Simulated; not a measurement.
# Cu on Pd (Palladium) (111), part 2 of 4

The task, for Pd (Palladium): cut and relax a (111) slab, then find where and how strongly Cu adsorbs.

DFT RPBE, scalar-relativistic, plane waves, PAW.

## Step 4: Cu put at a top (Pd) site

input.yaml

```yaml
crystal:
  lattice:
    - [2.8139136283, 0.0, 0.0]
    - [-1.4069568142, 2.4369206862, 0.0]
    - [0.0, 0.0, 25.8926525696]
  atoms:
    - { symbol: Pd, position: [0.6666666667, 0.3333333333, 0.3282784557] }
    - { symbol: Pd, position: [0.3333333333, 0.6666666667, 0.4170121553] }
    - { symbol: Pd, position: [0.0, 0.0, 0.5050383973] }
    - { symbol: Pd, position: [0.6666666667, 0.3333333333, 0.593947275] }
    - { symbol: Cu, position: [0.6666666667, 0.3333333333, 0.6989963808] }
basis:
  ecutwfc: 420
kpoints:
  mp_grid: { grid: [12, 12, 1] }
hamiltonian:
  xc: rpbe
scf:
  occupations: { method: gaussian, width: 0.1 }
output:
  forces: true
  eigenvalues: true
  write_density: true
  write_potential: true
  elf: true
  volumetric_format: npy
relax:
  adjacent_minimum: "off"
  f_tol: 0.03
  max_steps: 70
  constraints: [{ sites: [0, 1] }]
efield:
  axis: 3
  dipole_correction: true
```

The run is started by

```sh
$ dft run input.yaml --threads 2 --pin off --max-ram 5120MiB --backend cpu --events-out ev --progress --plain --runs-dir out
```

What it wrote:

```text
Warning: RAYON_NUM_THREADS=2 ignored (pool sized by the plan → 2); use --threads N
Engine: dft, aarch64-unknown-linux-gnu
Pseudopotentials: kind: paw
Pseudopotential: Pd, paw, valence charge 18, recommended cutoff 420 eV (normal), Pd.paw
Pseudopotential: Cu, paw, valence charge 19, recommended cutoff 420 eV (normal), Cu.paw
Functional definition: RPBE
  parameter kappa = 0.804
  parameter beta = 0.06672455060314922
  exchange = rpbe_x(kappa = kappa, mu = beta*pi^2/3)
  correlation = pbe_c(beta = beta)
Crystal: 5 atoms, lattice volume = 177.553 Å³
Basis set: ecut = 420 eV, 3507 PW (Γ), exchange–correlation on 40×40×360 points (8 copies of the dense FFT grid, shifted against one another)
Bands: 55, of which v1, the nominal top of the filled ones, is band 46 counted from 1 (45 counted from 0)
Symmetry: 6 space group operations
Space group: P3m1 (ITA 156), of the structure as read, at distance tolerance 5.6e-5 Å
k-points: 19 of 144 (time reversal used)
Non-local potential: Pd, projectors of the file, l = 0: 2, l = 1: 2, l = 2: 2, l = 3: 1
Non-local potential: Cu, projectors of the file, l = 0: 3, l = 1: 2, l = 2: 3, l = 3: 1
PAW form: soft (Blöchl's): semilocal exchange-correlation on the pseudo side does not see the compensation charge
PAW frozen core: Pd, regenerated for the run's functional, and the local potential with it (the file was generated under x = pbe(κ = 0.804, μ = 0.2195149727645171), c = pbe(β = 0.06672455060314922))
PAW frozen core: Cu, regenerated for the run's functional, and the local potential with it (the file was generated under x = pbe(κ = 0.804, μ = 0.2195149727645171), c = pbe(β = 0.06672455060314922))
PAW one-centre angular grid: Pd, 590 points (default); XC on 64 Gauss nodes
PAW one-centre angular grid: Cu, 590 points (default); XC on 64 Gauss nodes
Initial density: superposition of atomic densities (neutral atoms: chi_scale 0, normalization atom), corrected by the library's trained network
Initial wavefunctions: pseudopotential atomic-orbital guess
Functional: x = rpbe, c = pbe(β = 0.06672455060314922)
SCF iter   1: F=—  HF=-34551.266711 eV  |F-HF|=—  |Δ(HF+E_count)|=         —  Δρ=1.08e-2  dr2=1.11e0  ethr=1.77e-3  p=0.017 e·Å  D=1.76e-2 V/Å  ΔV_dip=-0.46 eV  dr2_dipole=1.66e-1  V_vac-E_F(+/−)=4.45/4.90 eV  ⟨swp⟩=7.4  Hψ=4235  notcnv=0  defer=11
efield: sawtooth ramp at fractional position 0.9636 (placed from the atoms, in the widest stretch of the axis that holds none; the zero of the levels goes with the place), width 0.1000; the density the first Hamiltonian is built on has a dipole p = 0.017 e·Å; the dipole correction subtracts the counter field D = 1.76e-2 V/Å, which shifts the + side's vacuum level by -0.46 eV against the − side's; the planar-averaged density in the ramp window peaks in size at 6.6e-5 e/Å³
preconditioner: auto → LDOS  [metal: Δε(μ)=0.008 eV  Ē_g=6.781 eV  σ=0.100 eV  W_gap=0.04  n_scr=20 (ndim 8)  ℏωp=19.9 eV  f_vac=0.510  D(μ)=9.85/eV (n_scr^D=116)  β→1.0]
SCF iter   2: F=—  HF=-34551.305542 eV  |F-HF|=—  |Δ(HF+E_count)|=   3.88e-2  Δρ=1.64e-2  dr2=4.44e-1  ethr=1.22e-3  p=0.026 e·Å  D=2.68e-2 V/Å  ΔV_dip=-0.69 eV  dr2_dipole=6.95e-2  V_vac-E_F(+/−)=4.33/5.02 eV  ⟨swp⟩=2.4  Hψ=1605  notcnv=0  defer=57
SCF iter   3: F=—  HF=-34551.255536 eV  |F-HF|=—  |Δ(HF+E_count)|=   5.00e-2  Δρ=6.07e-3  dr2=1.52e-1  ethr=4.88e-4  p=0.022 e·Å  D=2.20e-2 V/Å  ΔV_dip=-0.57 eV  dr2_dipole=5.07e-2  V_vac-E_F(+/−)=4.43/5.00 eV  ⟨swp⟩=2.0  Hψ=1379  notcnv=0  defer=57
SCF iter   4: F=—  HF=-34551.255788 eV  |F-HF|=—  |Δ(HF+E_count)|=   2.53e-4  Δρ=5.55e-3  dr2=7.12e-2  ethr=1.67e-4  p=0.028 e·Å  D=2.89e-2 V/Å  ΔV_dip=-0.75 eV  dr2_dipole=1.06e-3  V_vac-E_F(+/−)=4.23/4.98 eV  ⟨swp⟩=2.0  Hψ=1665  notcnv=0  defer=55
SCF iter   5: F=—  HF=-34551.246752 eV  |F-HF|=—  |Δ(HF+E_count)|=   9.04e-3  Δρ=1.44e-3  dr2=6.80e-3  ethr=7.82e-5  p=0.025 e·Å  D=2.54e-2 V/Å  ΔV_dip=-0.66 eV  dr2_dipole=7.93e-4  V_vac-E_F(+/−)=4.34/5.00 eV  ⟨swp⟩=2.0  Hψ=1363  notcnv=0  defer=55
SCF iter   6: F=—  HF=-34551.247606 eV  |F-HF|=—  |Δ(HF+E_count)|=   8.55e-4  Δρ=1.69e-3  dr2=4.65e-3  ethr=7.48e-6  p=0.025 e·Å  D=2.51e-2 V/Å  ΔV_dip=-0.65 eV  dr2_dipole=3.77e-4  V_vac-E_F(+/−)=4.33/4.98 eV  ⟨swp⟩=2.0  Hψ=1552  notcnv=0  defer=55
SCF iter   7: F=—  HF=-34551.246781 eV  |F-HF|=—  |Δ(HF+E_count)|=   8.25e-4  Δρ=4.55e-4  dr2=7.34e-4  ethr=5.11e-6  p=0.024 e·Å  D=2.42e-2 V/Å  ΔV_dip=-0.63 eV  dr2_dipole=6.22e-5  V_vac-E_F(+/−)=4.36/4.98 eV  ⟨swp⟩=2.0  Hψ=1309  notcnv=0  defer=55
SCF iter   8: F=—  HF=-34551.246736 eV  |F-HF|=—  |Δ(HF+E_count)|=   4.55e-5  Δρ=1.53e-4  dr2=1.69e-4  ethr=8.06e-7  p=0.024 e·Å  D=2.44e-2 V/Å  ΔV_dip=-0.63 eV  dr2_dipole=4.36e-5  V_vac-E_F(+/−)=4.36/4.99 eV  ⟨swp⟩=2.3  Hψ=1497  notcnv=0  defer=52
SCF iter   9: F=—  HF=-34551.246731 eV  |F-HF|=—  |Δ(HF+E_count)|=   4.64e-6  Δρ=8.56e-5  dr2=3.77e-5  ethr=1.86e-7  p=0.024 e·Å  D=2.42e-2 V/Å  ΔV_dip=-0.63 eV  dr2_dipole=8.13e-6  V_vac-E_F(+/−)=4.36/4.99 eV  ⟨swp⟩=1.2  Hψ=1017  notcnv=0  defer=52
SCF iter  10: F=-34551.246732 eV  HF=-34551.246731 eV  |F-HF|=9.57e-7  |Δ(HF+E_count)|=   1.40e-7  Δρ=3.17e-5  dr2=3.03e-6  ethr=2.47e-8  p=0.024 e·Å  D=2.43e-2 V/Å  ΔV_dip=-0.63 eV  dr2_dipole=1.92e-7  V_vac-E_F(+/−)=4.36/4.99 eV  ⟨swp⟩=20.4  Hψ=9539  notcnv=0
SCF 1 converged in 10 iterations: F = -34551.246732 eV  dr2 = 3.03e-6
relax step   1: F+E_penalty+E_count = -34551.24673179 eV  Δ(F+E_penalty+E_count) = +0.000e0 eV  max|allowed force component| = 5.476e-1 eV/Å  Δτ_max = 0.0000 Å  (10 SCF iters, dr2 threshold 2.25e-5 eV, accepted)
[... 15 lines left out ...]
relax step   2: F+E_penalty+E_count = -34551.31514844 eV  Δ(F+E_penalty+E_count) = -6.842e-2 eV  max|allowed force component| = 1.435e-1 eV/Å  Δτ_max = 0.1924 Å  (8 SCF iters, dr2 threshold 1.87e-5 eV, accepted)
[... 11 lines left out ...]
relax step   3: F+E_penalty+E_count = -34551.31663468 eV  Δ(F+E_penalty+E_count) = -1.486e-3 eV  max|allowed force component| = 2.683e-2 eV/Å  Δτ_max = 0.0331 Å  (8 SCF iters, dr2 threshold 1.29e-6 eV, accepted)
[... 8 lines left out ...]
relax step   4: F+E_penalty+E_count = -34551.31663504 eV  Δ(F+E_penalty+E_count) = -3.664e-7 eV  max|allowed force component| = 2.701e-2 eV/Å  Δτ_max = 0.0000 Å  (4 SCF iters, accepted)
WARN: The input density's exchange-correlation potential varies sharply where the density is thin. Do not read a vacuum level from v_tot or v_xc, or from such a field of the output density. On a cell that repeats whose density bears no net charge and no dipole along the vacuum's axis use v_es (v_loc + v_h of the components); under efield.dipole_correction with no amplitude use v_es + v_field, which holds any external_charges[].barrier, or the levels of the report's work_function block, which leave it out; under a non-zero efield.amplitude the vacuum is tilted and has no level; on a cell that repeats and bears such a dipole with no correction it is tilted too, and efield.dipole_correction with no amplitude gives each side of its ramp a level where efield: is served; in a cell that repeats whose density bears a net charge (total_charge, or a fill off its count) it is curved and has none; of a slab under crystal.periodic whose density bears no net charge use v_es, which has a level on each side, short of where the two are joined; of another it falls or rises all the way out and has none; of a slab beside external_charges read slab_vacuum_level instead, which it has where they leave it neutral. The grid or the basis barely resolves most such structure, and the values can differ between equally converged runs; as a rule a tighter scf.convergence.dr2_threshold does not remove it. Where the density itself ripples (under the LDA too) a higher basis.ecutwfc lessens it. The files hold the spikes' plane waves up to the density's cutoff. Files: v_tot and the like, and their columns of v_z.tsv (output.write_potential); v_xc and the like, and their columns of v_comp_z.tsv (output.write_potential_components); where files of the output density stand in their place, no point of their own thin density is over the threshold below, and this is of outcome.potential() and, of a run that writes arrays (npy), the arrays of these names. Measured: with its Gaussian average of σ = 0.25 Å subtracted twice, the exchange-correlation potential is over 0.1 eV at 26 of the grid points where the equally averaged density (valence and model cores) is under 1e-3 e/Å³, and 0.157 eV at the most among them, at an averaged density of 3.1e-7 e/Å³. See output.write_potential in the manual, Limitations
SCF converged after 4 iterations
Free energy (F): -34551.316635 eV
Harris-Foulkes:  -34551.316635 eV  (|F-HF|=2.53e-8)
Internal energy: -34551.268721 eV  (E = F + TS)
E sigma→0 (E₀):  -34551.292678 eV
Entropy (-TS):   -0.047914 eV (-9.583 meV/atom)
Fermi energy:    4.935108 eV
Dipole field:    D = 0.030039 V/Å  (p = 0.029475 e·Å, saw-weighted, corrected)
Work function:   Φ+ = 4.2392 eV   Φ− = 5.0170 eV
Levels:          The Fermi level and band energies are counted from a zero that moves with the ramp; work functions are not
--- Per-component energies (eV) ---
  E_band       = -2155.502849
  E_kinetic    = 2349.434395
  E_local      = -156268.968385  (includes V_loc(G=0)·N_el)
  E_nonlocal   = 1264.768496
  E_hartree    = 76617.650675
  E_xc         = -759.340853
  E_vxc        = -953.371776  (∫ρ·V_xc dr)
  E_paw        = -16708.489277  (= ΣΔE_a)
  E_vpaw       = -1783.002275  (= ΣTr[D̂ρ^β])
  E_aug_tail   = 0.001158  (compensation charges beyond the density's cutoff)
  E_efield     = 0.000443  (sawtooth field / dipole correction)
  E_vefield    = 0.307200  (∫n·V_field dr)
  E_ewald      = 58954.152254
  E_core_change = -0.477627  (= ΣΔE_core)
  E_smearing   = -0.047914  (= −TS)
  E_closure    = 0.000000  (closes the sum)
  Σ components = -34551.316635   (vs F -34551.316635, Δ=0.00e0)
--- Forces (eV/Å), atoms counted from 1 ---
  atom   1  Pd    -0.00000000     0.00000000    -0.03003745
  atom   2  Pd     0.00000000     0.00000000     0.01934485
  atom   3  Pd    -0.00000000     0.00000000    -0.00973945
  atom   4  Pd     0.00000000    -0.00000000     0.02700688
  atom   5  Cu    -0.00000000     0.00000000    -0.00660110
  max |Σ_I F_I| component: 2.63e-5 eV/Å
--- Band table (eV; the first three rows and the last of 19) ---
  k-point 0: bands = ["-106.8221", "-78.9558", "-78.9315", "-78.8339", "-78.6025", "-64.1355", "-64.1355", "-64.1177", "-44.7767", "-44.6301", "-44.5532", "-44.5532", "-44.5268", "-44.5268", "-44.4885", "-44.4588", "-44.4588", "-44.2930", "-44.2930", "-44.1654", "-1.3399", "-0.6620", "0.0638", "0.3790", "0.5860", "1.9986", "2.4267", "2.4678", "2.4678", "2.5459", "2.5459", "2.6938", "2.6938", "2.8301", "2.8301", "2.8387", "3.0721", "3.0721", "3.4529", "3.4529", "3.8143", "3.8629", "3.8629", "4.0586", "4.0586", "4.4806", "4.4806", "4.8407", "4.8407", "5.1500", "6.2445", "8.8747", "9.7793", "10.2121", "11.5106"]
[... 3 lines left out ...]
--- Relaxed structure (4 steps of the walk, 4 accepted, 0 SCFs on fresh bases) ---
  F+E_penalty+E_count = -34551.31663504 eV   max|allowed force component| = 2.701e-2 eV/Å
  atoms:
    - { symbol: Pd, position: [0.6666666666666666, 0.3333333333333333, 0.3282784557000001] }
    - { symbol: Pd, position: [0.3333333333333333, 0.6666666666666667, 0.4170121553000001] }
    - { symbol: Pd, position: [-3.661106622200008e-17, -1.4802973661458035e-17, 0.5054263890590348] }
    - { symbol: Pd, position: [0.6666666666666666, 0.3333333333333333, 0.5945550575862275] }
    - { symbol: Cu, position: [0.6666666666666666, 0.3333333333333333, 0.6911725121178974] }
```

Run time: 44 s. Hardware: 2 threads of Arm Neoverse V2, shared host; peak memory 0.5 GiB.

Relaxation path:

| step | energy from step 1 (eV/cell) | largest force component (eV/Å) |
| --- | --- | --- |
| 1 | 0.0000 | 0.5476 |
| 2 | -0.0684 | 0.1435 |
| 3 | -0.0699 | 0.0268 |
| 4 | -0.0699 | 0.0270 |

Step 1 is the start.

Read from this run: work function 4.24 eV (top face), 5.02 eV (bottom face); dipole along +c 0.029 e·Å per cell.

Plane-averaged electrostatic potential energy of an electron across the slab, counted from the Fermi level:

(z (Å), V (eV)): (2.59, 5.02), (3.16, 5.02), (3.45, 5.02), (4.03, 5.02), (4.32, 5.02), (4.89, 5.01), (5.18, 5.01), (5.75, 4.98), (6.04, 4.95), (6.62, 4.71), (6.90, 4.35), (7.48, 1.72), (7.77, -3.25), (8.34, -16.39), (8.63, -16.68), (9.21, -3.86), (9.49, 0.89), (10.07, -3.58), (10.36, -10.77), (10.93, -16.72), (11.22, -11.20), (11.80, 0.68), (12.08, 0.71), (12.66, -11.07), (12.95, -16.65), (13.52, -10.92), (13.81, -3.77), (14.38, 0.83), (14.67, -3.68), (15.25, -16.57), (15.54, -16.66), (16.11, -3.69), (16.40, 1.40), (16.97, 1.50), (17.26, -3.46), (17.84, -13.27), (18.12, -12.05), (18.70, -0.53), (18.99, 2.18), (19.56, 3.75), (19.85, 4.00), (20.43, 4.18), (20.71, 4.21), (21.29, 4.23), (21.58, 4.23), (22.15, 4.24), (22.44, 4.24), (23.02, 4.24), (23.30, 4.24), (23.88, 4.24)

Density in a lattice plane of the grid's cell (edges 2.81 and 25.89 Å, at 0.333 of the third edge), which holds Pd and Cu.

Ten even steps from '0' (0.00 e/Å³) to '9' (42.32 e/Å³):
```
000000
000000
000000
000000
000000
000191
000000
000131
000000
000000
000000
000000
000010
000000
000000
000000
000000
000000
000000
000000
```
Columns run along the first of these edges and rows up along the second, over one cell in 6 and 20 even steps from the bottom left corner. Atoms in the plane (fractional): Pd at (0.67, 0.33), Pd at (0.67, 0.59), Cu at (0.67, 0.69).

ELF in the same plane.

Values, 12 rows by 6 columns:
```
0.00 0.00 0.00 0.00 0.00 0.00
0.00 0.00 0.00 0.00 0.00 0.00
0.12 0.13 0.12 0.10 0.09 0.10
0.14 0.18 0.14 0.19 0.25 0.19
0.29 0.19 0.29 0.53 0.38 0.53
0.32 0.41 0.32 0.19 0.19 0.19
0.32 0.43 0.32 0.19 0.19 0.19
0.31 0.19 0.31 0.51 0.27 0.51
0.04 0.04 0.04 0.05 0.05 0.05
0.00 0.00 0.00 0.00 0.00 0.00
0.00 0.00 0.00 0.00 0.00 0.00
0.00 0.00 0.00 0.00 0.00 0.00
```
Columns run along the first of these edges and rows up along the second, over one cell in 6 and 12 even steps from the bottom left corner. Atoms in the plane (fractional): Pd at (0.67, 0.33), Pd at (0.67, 0.59), Cu at (0.67, 0.69).

Both are smooth fields of the valence electrons: close to the nuclei they are not physical.

[end of part 2 of 4]
